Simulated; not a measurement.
# HfC: what a guessed cell relaxes into, part 3 of 3

The task: take a trial cell of HfC to zero force and stress.

DFT PBE, scalar-relativistic, plane waves, PAW.

### Step 5. Relaxation on the finer mesh

The end of the coarse run is made exact in the group found at a tolerance of 0.06 Å and reduced to its primitive cell.

The input, input.yaml:

```yaml
crystal:
  lattice:
    - [1.6625860393, -2.6166198507, 0.0]
    - [1.6625860393, 2.6166198507, 0.0]
    - [0.0, 0.0, 3.1152675977]
  atoms:
    - { symbol: Hf, position: [0.5, 0.5, 0.5] }
    - { symbol: C, position: [0.0, 0.0, 0.0] }
basis:
  ecutwfc: 420
kpoints:
  mp_grid: { grid: [20, 20, 18] }
hamiltonian:
  xc: pbe
scf:
  occupations: { method: gaussian, width: 0.1 }
output:
  forces: true
  stress: true
  eigenvalues: true
relax:
  adjacent_minimum: "off"
  f_tol: 0.01
  max_steps: 80
  cell: { stress_tol: 0.05 }
```

On the command line:

```sh
$ dft run input.yaml --threads 1 --pin off --max-ram 2560MiB --backend cpu --events-out ev --progress --plain --runs-dir out
```

Standard output:

```text
Warning: RAYON_NUM_THREADS=1 ignored (pool sized by the plan → 1); use --threads N
Engine: dft, aarch64-unknown-linux-gnu
Pseudopotentials: kind: paw
Pseudopotential: Hf, paw, valence charge 26, recommended cutoff 420 eV (normal), Hf.paw
Pseudopotential: C, paw, valence charge 4, recommended cutoff 420 eV (normal), C.paw
Functional definition: PBE
  parameter kappa = 0.804
  parameter beta = 0.06672455060314922
  exchange = pbe_x(kappa = kappa, mu = beta*pi^2/3)
  correlation = pbe_c(beta = beta)
Crystal: 2 atoms, lattice volume = 27.105 Å³
Basis set: ecut = 420 eV, 543 PW (Γ), exchange–correlation on 48×48×48 points (8 copies of the dense FFT grid, shifted against one another)
Bands: 19, of which v1, the nominal top of the filled ones, is band 15 counted from 1 (14 counted from 0)
Symmetry: 8 space group operations
Space group: Cmmm (ITA 65), of the structure as read, at distance tolerance 3.0e-5 Å
k-points: 1110 of 7200
Non-local potential: Hf, projectors of the file, l = 0: 3, l = 1: 2, l = 2: 2, l = 3: 3
Non-local potential: C, projectors of the file, l = 0: 2, l = 1: 2, l = 2: 1
PAW form: soft (Blöchl's): semilocal exchange-correlation on the pseudo side does not see the compensation charge
PAW one-centre angular grid: Hf, 590 points (default); XC on 64 Gauss nodes
PAW one-centre angular grid: C, 110 points (default); XC on 64 Gauss nodes
Initial density: superposition of atomic densities (neutral atoms: chi_scale 0, normalization atom), corrected by the library's trained network
Initial wavefunctions: pseudopotential atomic-orbital guess
Functional: x = pbe(κ = 0.804, μ = 0.2195149727645171), c = pbe(β = 0.06672455060314922)
SCF iter   1: F=—  HF=-15972.297840 eV  |F-HF|=—  |Δ(HF+E_count)|=         —  Δρ=5.08e-3  dr2=5.71e-3  ethr=1.77e-3  ⟨swp⟩=4.1  Hψ=82853  notcnv=0
preconditioner: auto → none  [metal: Δε(μ)=0.000 eV  Ē_g=17.334 eV  σ=0.100 eV  W_gap=0.00  n_scr=8 (ndim 8)  ℏωp=37.7 eV  f_vac=0.000  D(μ)=0.44/eV (n_scr^D=0)  sad-step TF]
SCF iter   2: F=—  HF=-15972.296962 eV  |F-HF|=—  |Δ(HF+E_count)|=   8.78e-4  Δρ=3.27e-3  dr2=2.78e-3  ethr=1.90e-5  ⟨swp⟩=1.8  Hψ=31856  notcnv=0
SCF iter   3: F=—  HF=-15972.296265 eV  |F-HF|=—  |Δ(HF+E_count)|=   6.97e-4  Δρ=4.54e-4  dr2=4.14e-5  ethr=9.26e-6  ⟨swp⟩=2.0  Hψ=25948  notcnv=0
SCF iter   4: F=—  HF=-15972.296257 eV  |F-HF|=—  |Δ(HF+E_count)|=   8.54e-6  Δρ=1.14e-4  dr2=1.39e-6  ethr=1.38e-7  ⟨swp⟩=2.0  Hψ=36732  notcnv=0
SCF iter   5: F=—  HF=-15972.296256 eV  |F-HF|=—  |Δ(HF+E_count)|=   8.26e-7  Δρ=6.74e-5  dr2=6.78e-7  ethr=4.63e-9  ⟨swp⟩=2.2  Hψ=38615  notcnv=0
SCF iter   6: F=—  HF=-15972.296255 eV  |F-HF|=—  |Δ(HF+E_count)|=   5.18e-7  Δρ=2.50e-5  dr2=1.04e-7  ethr=2.26e-9  ⟨swp⟩=2.0  Hψ=37047  notcnv=0
SCF iter   7: F=-15972.296255 eV  HF=-15972.296255 eV  |F-HF|=1.44e-8  |Δ(HF+E_count)|=   5.86e-8  Δρ=6.65e-6  dr2=6.44e-9  ethr=3.33e-10  ⟨swp⟩=4.4  Hψ=76929  notcnv=0
SCF 1 converged in 7 iterations: F = -15972.296255 eV  dr2 = 6.44e-9
relax step   1: F+E_penalty+E_count = -15972.29625512 eV  Δ(F+E_penalty+E_count) = +0.000e0 eV  max|allowed force component| = 2.761e-30 eV/Å  Δτ_max = 0.0000 Å  P = -0.030 GPa  Ω = 27.105 Å³  (7 SCF iters, dr2 threshold 1.00e-7 eV, accepted)
Crystal: 2 atoms, lattice volume = 26.963 Å³
Basis set: ecut = 420 eV, 535 PW (Γ), exchange–correlation on 48×48×48 points (8 copies of the dense FFT grid, shifted against one another)
Initial density: handed on by an earlier stage of this run
Initial wavefunctions: those handed on with the density
iter 1 solved again at ethr=1.57e-7 eV; its pass at ethr=3.10e-3 eV (dr2=4.70e-5 eV) is discarded
SCF iter   1: F=—  HF=-15972.296654 eV  |F-HF|=—  |Δ(HF+E_count)|=         —  Δρ=6.78e-4  dr2=5.90e-5  ethr=1.57e-7  ⟨swp⟩=2.6  Hψ=126163  notcnv=0
preconditioner: auto → none  [metal: Δε(μ)=0.001 eV  Ē_g=17.334 eV  σ=0.100 eV  W_gap=0.01  n_scr=8 (ndim 8)  ℏωp=37.8 eV  f_vac=0.000  D(μ)=0.43/eV (n_scr^D=0)]
SCF iter   2: F=—  HF=-15972.296640 eV  |F-HF|=—  |Δ(HF+E_count)|=   1.41e-5  Δρ=2.92e-4  dr2=8.32e-6  ethr=1.57e-7  ⟨swp⟩=2.8  Hψ=34065  notcnv=0
SCF iter   3: F=—  HF=-15972.296641 eV  |F-HF|=—  |Δ(HF+E_count)|=   1.25e-6  Δρ=6.35e-5  dr2=3.90e-7  ethr=2.77e-8  ⟨swp⟩=2.0  Hψ=33097  notcnv=0
iter 4 did not close the SCF: its close was put off for the readings that it lacked (scf_convergence_deferred on its scf_iter line)
SCF iter   4: F=-15972.296641 eV  HF=-15972.296641 eV  |F-HF|=1.83e-8  |Δ(HF+E_count)|=   2.35e-7  Δρ=2.57e-5  dr2=6.83e-8  ethr=1.30e-9  ⟨swp⟩=2.0  Hψ=37728  notcnv=0
iter 5 did not close the SCF: its close was put off for the readings that it lacked (scf_convergence_deferred on its scf_iter line)
SCF iter   5: F=-15972.296641 eV  HF=-15972.296641 eV  |F-HF|=6.77e-10  |Δ(HF+E_count)|=   3.35e-8  Δρ=3.41e-6  dr2=1.32e-9  ethr=2.28e-10  ⟨swp⟩=2.0  Hψ=33005  notcnv=0
SCF iter   6: F=-15972.296641 eV  HF=-15972.296641 eV  |F-HF|=7.28e-12  |Δ(HF+E_count)|=  8.88e-10  Δρ=3.68e-7  dr2=1.51e-11  ethr=4.40e-12  ⟨swp⟩=1.3  Hψ=62775  notcnv=0
SCF 2 converged in 6 iterations: F = -15972.296641 eV  dr2 = 1.51e-11
relax step   2: F+E_penalty+E_count = -15972.29664119 eV  Δ(F+E_penalty+E_count) = -3.861e-4 eV  max|allowed force component| = 6.311e-30 eV/Å  Δτ_max = 0.0000 Å  P = +0.216 GPa  Ω = 26.963 Å³  energy of the carried Pulay correction = +1.652e-4 eV  (6 SCF iters, dr2 threshold 2.00e-7 eV, accepted)
Crystal: 2 atoms, lattice volume = 26.997 Å³
iter 1 solved again at ethr=6.71e-7 eV; its pass at ethr=3.10e-3 eV (dr2=2.01e-4 eV) is discarded
SCF iter   1: F=—  HF=-15972.296724 eV  |F-HF|=—  |Δ(HF+E_count)|=         —  Δρ=7.00e-4  dr2=2.09e-4  ethr=6.71e-7  ⟨swp⟩=2.0  Hψ=118073  notcnv=0
preconditioner: auto → none  [metal: Δε(μ)=0.002 eV  Ē_g=17.336 eV  σ=0.100 eV  W_gap=0.01  n_scr=8 (ndim 8)  ℏωp=37.8 eV  f_vac=0.000  D(μ)=0.43/eV (n_scr^D=0)]
SCF iter   2: F=—  HF=-15972.296678 eV  |F-HF|=—  |Δ(HF+E_count)|=   4.56e-5  Δρ=1.83e-4  dr2=1.16e-5  ethr=6.71e-7  ⟨swp⟩=2.0  Hψ=25106  notcnv=0
SCF iter   3: F=—  HF=-15972.296669 eV  |F-HF|=—  |Δ(HF+E_count)|=   9.49e-6  Δρ=3.98e-5  dr2=2.07e-7  ethr=3.88e-8  ⟨swp⟩=2.0  Hψ=25392  notcnv=0
iter 4 did not close the SCF: its close was put off for the readings that it lacked (scf_convergence_deferred on its scf_iter line)
SCF iter   4: F=-15972.296669 eV  HF=-15972.296669 eV  |F-HF|=6.13e-9  |Δ(HF+E_count)|=   7.43e-8  Δρ=7.12e-6  dr2=8.55e-9  ethr=6.90e-10  ⟨swp⟩=2.0  Hψ=36545  notcnv=0
iter 5 did not close the SCF: its close was put off for the readings that it lacked (scf_convergence_deferred on its scf_iter line)
SCF iter   5: F=-15972.296669 eV  HF=-15972.296669 eV  |F-HF|=3.24e-9  |Δ(HF+E_count)|=  2.84e-10  Δρ=1.71e-6  dr2=6.45e-10  ethr=2.85e-11  ⟨swp⟩=2.0  Hψ=37647  notcnv=0
SCF iter   6: F=-15972.296669 eV  HF=-15972.296669 eV  |F-HF|=2.91e-11  |Δ(HF+E_count)|=   1.12e-9  Δρ=6.42e-7  dr2=5.35e-11  ethr=2.15e-12  ⟨swp⟩=1.6  Hψ=65702  notcnv=0
SCF 3 converged in 6 iterations: F = -15972.296669 eV  dr2 = 5.35e-11
relax step   3: F+E_penalty+E_count = -15972.29666865 eV  Δ(F+E_penalty+E_count) = -2.746e-5 eV  max|allowed force component| = 5.916e-31 eV/Å  Δτ_max = 0.0000 Å  P = -0.185 GPa  Ω = 26.997 Å³  energy of the carried Pulay correction = +1.058e-4 eV  (6 SCF iters, dr2 threshold 2.00e-7 eV, accepted)
Crystal: 2 atoms, lattice volume = 26.996 Å³
iter 1 solved again at ethr=1.68e-7 eV; its pass at ethr=3.10e-3 eV (dr2=5.04e-5 eV) is discarded
SCF iter   1: F=—  HF=-15972.296758 eV  |F-HF|=—  |Δ(HF+E_count)|=         —  Δρ=3.58e-4  dr2=5.36e-5  ethr=1.68e-7  ⟨swp⟩=2.6  Hψ=115531  notcnv=0
preconditioner: auto → none  [metal: Δε(μ)=0.007 eV  Ē_g=17.334 eV  σ=0.100 eV  W_gap=0.04  n_scr=8 (ndim 8)  ℏωp=37.8 eV  f_vac=0.000  D(μ)=0.43/eV (n_scr^D=0)]
SCF iter   2: F=—  HF=-15972.296741 eV  |F-HF|=—  |Δ(HF+E_count)|=   1.66e-5  Δρ=9.87e-5  dr2=3.24e-6  ethr=1.68e-7  ⟨swp⟩=2.0  Hψ=24878  notcnv=0
iter 3 did not close the SCF: its close was put off for the readings that it lacked (scf_convergence_deferred on its scf_iter line)
SCF iter   3: F=-15972.296740 eV  HF=-15972.296740 eV  |F-HF|=3.57e-9  |Δ(HF+E_count)|=   7.52e-7  Δρ=2.34e-5  dr2=6.10e-8  ethr=1.08e-8  ⟨swp⟩=2.0  Hψ=25277  notcnv=0
iter 4 did not close the SCF: its close was put off for the readings that it lacked (scf_convergence_deferred on its scf_iter line)
SCF iter   4: F=-15972.296740 eV  HF=-15972.296740 eV  |F-HF|=3.32e-8  |Δ(HF+E_count)|=   2.37e-8  Δρ=6.37e-6  dr2=7.83e-9  ethr=2.03e-10  ⟨swp⟩=2.0  Hψ=37119  notcnv=0
iter 5 did not close the SCF: its close was put off for the readings that it lacked (scf_convergence_deferred on its scf_iter line)
SCF iter   5: F=-15972.296740 eV  HF=-15972.296740 eV  |F-HF|=1.46e-11  |Δ(HF+E_count)|=   1.02e-8  Δρ=1.97e-6  dr2=6.93e-10  ethr=2.61e-11  ⟨swp⟩=2.0  Hψ=37736  notcnv=0
SCF iter   6: F=-15972.296740 eV  HF=-15972.296740 eV  |F-HF|=2.91e-11  |Δ(HF+E_count)|=  1.89e-10  Δρ=3.79e-7  dr2=3.22e-11  ethr=2.31e-12  ⟨swp⟩=2.0  Hψ=61622  notcnv=0
the search or the solves at the SCF's close seem to have found levels that the self-consistency loop had missed (the run counts 1). By its estimate they hold under 1e-12 electrons; where the run keeps them, the occupations were computed again with them
SCF 4 converged in 6 iterations: F = -15972.296740 eV  dr2 = 3.22e-11
relax step   4: F+E_penalty+E_count = -15972.29674023 eV  Δ(F+E_penalty+E_count) = -7.158e-5 eV  max|allowed force component| = 9.466e-30 eV/Å  Δτ_max = 0.0000 Å  P = +0.017 GPa  Ω = 26.996 Å³  energy of the carried Pulay correction = +1.180e-4 eV  (6 SCF iters, dr2 threshold 2.00e-7 eV, accepted)
Initial wavefunctions: pseudopotential atomic-orbital guess (no wavefunctions were taken with the density)
iter 1 solved again at ethr=1.44e-8 eV; its pass at ethr=3.10e-3 eV (dr2=4.33e-6 eV) is discarded
SCF iter   1: F=—  HF=-15972.296636 eV  |F-HF|=—  |Δ(HF+E_count)|=         —  Δρ=1.76e-5  dr2=1.23e-8  ethr=1.44e-8  ⟨swp⟩=3.1  Hψ=147974  notcnv=0
preconditioner: auto → none  [metal: Δε(μ)=0.010 eV  Ē_g=17.334 eV  σ=0.100 eV  W_gap=0.05  n_scr=8 (ndim 8)  ℏωp=37.8 eV  f_vac=0.000  D(μ)=0.43/eV (n_scr^D=0)]
SCF iter   2: F=—  HF=-15972.296632 eV  |F-HF|=—  |Δ(HF+E_count)|=   4.21e-6  Δρ=9.26e-6  dr2=3.88e-9  ethr=4.10e-11  ⟨swp⟩=2.0  Hψ=37805  notcnv=0
SCF iter   3: F=—  HF=-15972.296632 eV  |F-HF|=—  |Δ(HF+E_count)|=   1.09e-8  Δρ=4.50e-6  dr2=5.76e-10  ethr=1.29e-11  ⟨swp⟩=2.0  Hψ=37731  notcnv=0
iter 4 did not close the SCF: its close was put off for the readings that it lacked (scf_convergence_deferred on its scf_iter line)
SCF iter   4: F=-15972.296632 eV  HF=-15972.296632 eV  |F-HF|=7.82e-11  |Δ(HF+E_count)|=   4.26e-9  Δρ=5.96e-7  dr2=1.36e-11  ethr=1.92e-12  ⟨swp⟩=2.0  Hψ=33302  notcnv=0
iter 5 did not close the SCF: its close was put off for the readings that it lacked (scf_convergence_deferred on its scf_iter line)
SCF iter   5: F=-15972.296632 eV  HF=-15972.296632 eV  |F-HF|=1.82e-12  |Δ(HF+E_count)|=  8.19e-11  Δρ=8.41e-8  dr2=3.54e-13  ethr=1.00e-12  ⟨swp⟩=1.0  Hψ=21090  notcnv=0
iter 6 did not close the SCF: its close was put off for the readings that it lacked (scf_convergence_deferred on its scf_iter line)
SCF iter   6: F=-15972.296632 eV  HF=-15972.296632 eV  |F-HF|=1.82e-12  |Δ(HF+E_count)|=  3.64e-12  Δρ=1.06e-8  dr2=9.22e-15  ethr=1.00e-12  ⟨swp⟩=1.0  Hψ=21090  notcnv=0
iter 7 did not close the SCF: its close was put off for the readings that it lacked (scf_convergence_deferred on its scf_iter line)
SCF iter   7: F=-15972.296632 eV  HF=-15972.296632 eV  |F-HF|=5.46e-12  |Δ(HF+E_count)|=  3.64e-12  Δρ=1.70e-9  dr2=7.20e-16  ethr=1.00e-12  ⟨swp⟩=1.0  Hψ=21090  notcnv=0
SCF iter   8: F=-15972.296632 eV  HF=-15972.296632 eV  |F-HF|=3.64e-12  |Δ(HF+E_count)|=  5.46e-12  Δρ=1.77e-10  dr2=5.10e-18  ethr=1.00e-12  ⟨swp⟩=2.1  Hψ=62542  notcnv=0
SCF 5 converged in 8 iterations: F = -15972.296632 eV  dr2 = 5.10e-18
relax step   5: F+E_penalty+E_count = -15972.29663213 eV  Δ(F+E_penalty+E_count) = +1.081e-4 eV  max|allowed force component| = 3.155e-30 eV/Å  Δτ_max = 0.0000 Å  P = +0.011 GPa  Ω = 26.996 Å³  stress off target by 2.34e-2 GPa  SCF on the basis re-selected at this cell (its energy is not comparable with the rows above)  (8 SCF iters)
basis re-selected at this cell: Δ(F+E_penalty+E_count) = +1.081e-4 eV, ΔP = -0.006 GPa vs the last step (what re-selecting the basis moved, of the pressure what is left beyond the Pulay correction that the steps carried, after the strain that the cell walked since its last selection, with what the two solves' SCF thresholds leave and, on support functions, any second-order correction that the steps lacked; it is no measure of the basis error at this ecutwfc). This SCF's stress stands 2.34e-2 GPa from its target on what of the cell is left free (relax.cell.stress_tol is 5.00e-2 GPa) and its largest allowed force component is 3.16e-30 eV/Å (relax.f_tol is 1.00e-2 eV/Å): within both
SCF converged after 8 iterations
Free energy (F): -15972.296632 eV
Harris-Foulkes:  -15972.296632 eV  (|F-HF|=3.64e-12)
Internal energy: -15972.294482 eV  (E = F + TS)
E sigma→0 (E₀):  -15972.295557 eV
Entropy (-TS):   -0.002150 eV (-1.075 meV/atom)
Fermi energy:    18.960901 eV
--- Per-component energies (eV) ---
  E_band       = 65.365473
  E_kinetic    = 509.429241
  E_local      = -5265.697273  (includes V_loc(G=0)·N_el)
  E_nonlocal   = -1216.737269
  E_hartree    = 2473.831766
  E_xc         = -348.006533
  E_vxc        = -325.686555  (∫ρ·V_xc dr)
  E_paw        = -7026.462951  (= ΣΔE_a)
  E_vpaw       = 1416.393792  (= ΣTr[D̂ρ^β])
  E_aug_tail   = 0.000004  (compensation charges beyond the density's cutoff)
  E_ewald      = -5098.651469
  E_smearing   = -0.002150  (= −TS)
  E_closure    = 0.000000  (closes the sum)
  Σ components = -15972.296632   (vs F -15972.296632, Δ=0.00e0)
--- Forces (eV/Å), atoms counted from 1 ---
  atom   1  Hf    -0.00000000    -0.00000000     0.00000000
  atom   2  C      0.00000000     0.00000000     0.00000000
  max |Σ_I F_I| component: 6.31e-30 eV/Å
--- Stress (GPa, compression-positive) ---
        0.023390       0.000000       0.000000
        0.000000       0.006720      -0.000000
        0.000000      -0.000000       0.004376
  P = ⅓ Tr σ = 0.0115 GPa (0.115 kbar)
--- Band table (eV; the first three rows and the last of 1110) ---
  k-point 0: bands = ["-42.6766", "-11.2502", "-11.0729", "-11.0517", "6.6071", "7.3091", "7.3664", "7.4050", "7.4058", "7.4163", "7.4998", "7.5047", "17.1037", "19.2305", "19.2943", "19.8311", "19.9379", "20.1716", "23.7480"]
  k-point 1: bands = ["-42.6758", "-11.2490", "-11.0921", "-11.0494", "6.6644", "7.3095", "7.3668", "7.4058", "7.4062", "7.4158", "7.5012", "7.5048", "16.9798", "19.2512", "19.2996", "19.6963", "19.9220", "20.1884", "24.0666"]
  k-point 2: bands = ["-42.6734", "-11.2454", "-11.1469", "-11.0430", "6.8299", "7.3107", "7.3688", "7.4074", "7.4081", "7.4145", "7.5051", "7.5076", "16.6167", "19.1411", "19.3115", "19.3426", "20.1878", "20.2367", "24.4539"]
  k-point 1109: bands = ["-42.5920", "-11.9176", "-11.5069", "-11.2075", "7.2767", "7.3392", "7.3769", "7.4128", "7.4404", "7.4565", "7.5507", "11.3470", "13.5509", "13.6573", "15.0361", "22.9938", "25.7466", "25.8212", "25.9410"]
--- Relaxed structure (4 steps of the walk, 4 accepted, 1 SCFs on fresh bases) ---
  F+E_penalty+E_count = -15972.29663213 eV   max|allowed force component| = 3.155e-30 eV/Å   (the final SCF, on the basis selected at the relaxed cell)
  cell:  # Å, volume = 26.9964 Å³
    - [1.667425754174254, -2.602607724824219, -1.2537281962063763e-19]
    - [1.667425754174254, 2.602607724824219, -1.2537281962064432e-19]
    - [-2.349170950340186e-19, -3.994684345492513e-33, 3.1104310808347666]
  atoms:
    - { symbol: Hf, position: [0.5, 0.5, 0.5000000000000001] }
    - { symbol: C, position: [1.7969661898083033e-38, -1.7969661898083033e-38, 6.562402865446679e-74] }
```

It took 2.6 min on 1 thread of Arm Neoverse V1, shared host; peak memory 0.79 GiB.

Step by step:

| step | E - E(step 1) (eV/cell) | largest force component (eV/Å) | pressure (GPa) | volume (Å³) |
| --- | --- | --- | --- | --- |
| 1 | 0.0000 | 0.0000 | -0.03 | 27.11 |
| 2 | -0.0004 | 0.0000 | 0.22 | 26.96 |
| 3 | -0.0004 | 0.0000 | -0.19 | 27.00 |
| 4 | -0.0005 | 0.0000 | 0.02 | 27.00 |
| 5 | -0.0004 | 0.0000 | 0.01 | 27.00 |

Step 1 is the start. Step 5 repeats the geometry before it on a plane-wave basis chosen anew for that cell, so its energy need not be comparable with the rows above.

Lengths and angles in the start's conventional setting:

|  | before | after | change |
| --- | --- | --- | --- |
| a (Å) | 3.325 | 3.335 | +0.3 % |
| b (Å) | 5.233 | 5.205 | -0.5 % |
| c (Å) | 3.115 | 3.110 | -0.2 % |
| volume (Å³/atom) | 13.55 | 13.50 | -0.4 % |
| shortest distance (Å) | 2.278 | 2.280 | +0.1 % |
| space group (0.01 Å) | Cmmm | Cmmm | same |

Forces and stress were held to the start's 8 operations: a distortion of lower symmetry was not tested.

### Step 6. Summary of results

What follows sums up all 3 parts. Changes of volume or cell count from the first structure of part 1.

| quantity | value |
| --- | --- |
| symmetry at the end (tolerance 0.05 Å) | space group Cmmm (No. 65) |
| conventional cell | a = 3.335 Å, b = 5.205 Å, c = 3.110 Å, α = 90.00°, β = 90.00°, γ = 90.00° |
| volume | 13.50 Å³/atom |
| energy over the elements | +0.01 eV/atom |
| gap on the mesh | none (metal) |

**Reading.** The space group Cmmm (No. 65) is kept, and the volume per atom shrinks by 13.9 % from the first guess. The formation energy of this structure is too near zero to say whether it is bound against the elements. No finished test with a distortion of lower symmetry is shown, so the end may be a saddle point. The runs treat Hf without spin-orbit coupling.
